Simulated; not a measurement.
# MoPt3: one candidate structure

Aim: relax MoPt3 from this start, structure listed in a database for this formula (R-3m, No. 166), and see where it ends.

Method: DFT r2SCAN, scalar-relativistic, plane waves, PAW.

**1. Starting point**

Symmetry: R-3m, No. 166, trigonal system. Conventional cell: a = 2.800 Å, b = 2.800 Å, c = 27.683 Å, α = 90.00°, β = 90.00°, γ = 120.00°. Mo (site symmetry -3m) is surrounded by 6 Pt at 2.74 Å and 6 Mo at 2.80 Å. Pt (site symmetry 3m) is surrounded by 3 Mo at 2.74 Å and 9 Pt at 2.80 to 2.89 Å. Pt (site symmetry -3m) is surrounded by 12 Pt at 2.80 to 2.89 Å.

Structure file:

```xyz
4
Lattice="1.4001 0.8084 9.2275 -1.4001 0.8084 9.2275 0.0000 -1.6167 9.2275" Properties=species:S:1:pos:R:3 pbc="T T T"
Mo    0.0000    0.0000    0.0000
Pt    0.0000    0.0000   20.6717
Pt    0.0000    0.0000   13.8413
Pt    0.0000    0.0000    7.0108
```

**2. Probe: one point at the start**

The input, input.yaml:

```yaml
crystal:
  lattice:
    - [1.4001232515, 0.8083615362, 9.2275038281]
    - [-1.4001232515, 0.8083615362, 9.2275038281]
    - [0.0, -1.6167230724, 9.2275038281]
  atoms:
    - { symbol: Mo, position: [0.0, 0.0, 0.0] }
    - { symbol: Pt, position: [0.746741, 0.746741, 0.746741] }
    - { symbol: Pt, position: [0.5, 0.5, 0.5] }
    - { symbol: Pt, position: [0.253259, 0.253259, 0.253259] }
basis:
  ecutwfc: 500
kpoints:
  mp_grid: { grid: [6, 6, 6] }
hamiltonian:
  xc: r2scan
scf:
  occupations: { method: gaussian, width: 0.1 }
  lower_state_search: "off"
output:
  forces: true
  stress: true
  eigenvalues: true
```

Started as:

```sh
> dft run input.yaml --threads 4 --pin off --max-ram 10240MiB --backend cpu --events-out ev --progress --plain --runs-dir out
```

The program printed, cut to the lines that bear on the results:

```text
[...]
SCF converged after 9 iterations
Free energy (F): -42578.830670 eV
[...]
E sigma→0 (E₀):  -42578.827722 eV
Entropy (-TS):   -0.005895 eV (-1.474 meV/atom)
Fermi energy:    21.917489 eV
[...]
--- Forces (eV/Å), atoms counted from 1 ---
  atom   1  Mo     0.00000000     0.00000000     0.00000000
  atom   2  Pt     0.00000000    -0.00000000    -0.08900027
  atom   3  Pt     0.00000000     0.00000000     0.00000000
  atom   4  Pt     0.00000000     0.00000000     0.08900027
[...]
--- Stress (GPa, compression-positive) ---
       -8.202693       0.000000       0.000000
        0.000000      -8.202693      -0.000000
        0.000000      -0.000000      -5.594725
  P = ⅓ Tr σ = -7.3334 GPa (-73.334 kbar)
--- Band table (eV; the first three rows and the last of 32) ---
[...]
```

Wall time 5.3 s (4 threads of Intel Xeon Platinum 8259CL at 2.50GHz (Skylake/Cascade Lake), shared host); peak memory 0.65 GiB.

Read-out: pressure -7.3 GPa, largest force 0.09 eV/Å, gap on this mesh none (metal). Stress or forces are large, so a loose relaxation on a coarse mesh comes first.

[end of part 1 of 3]
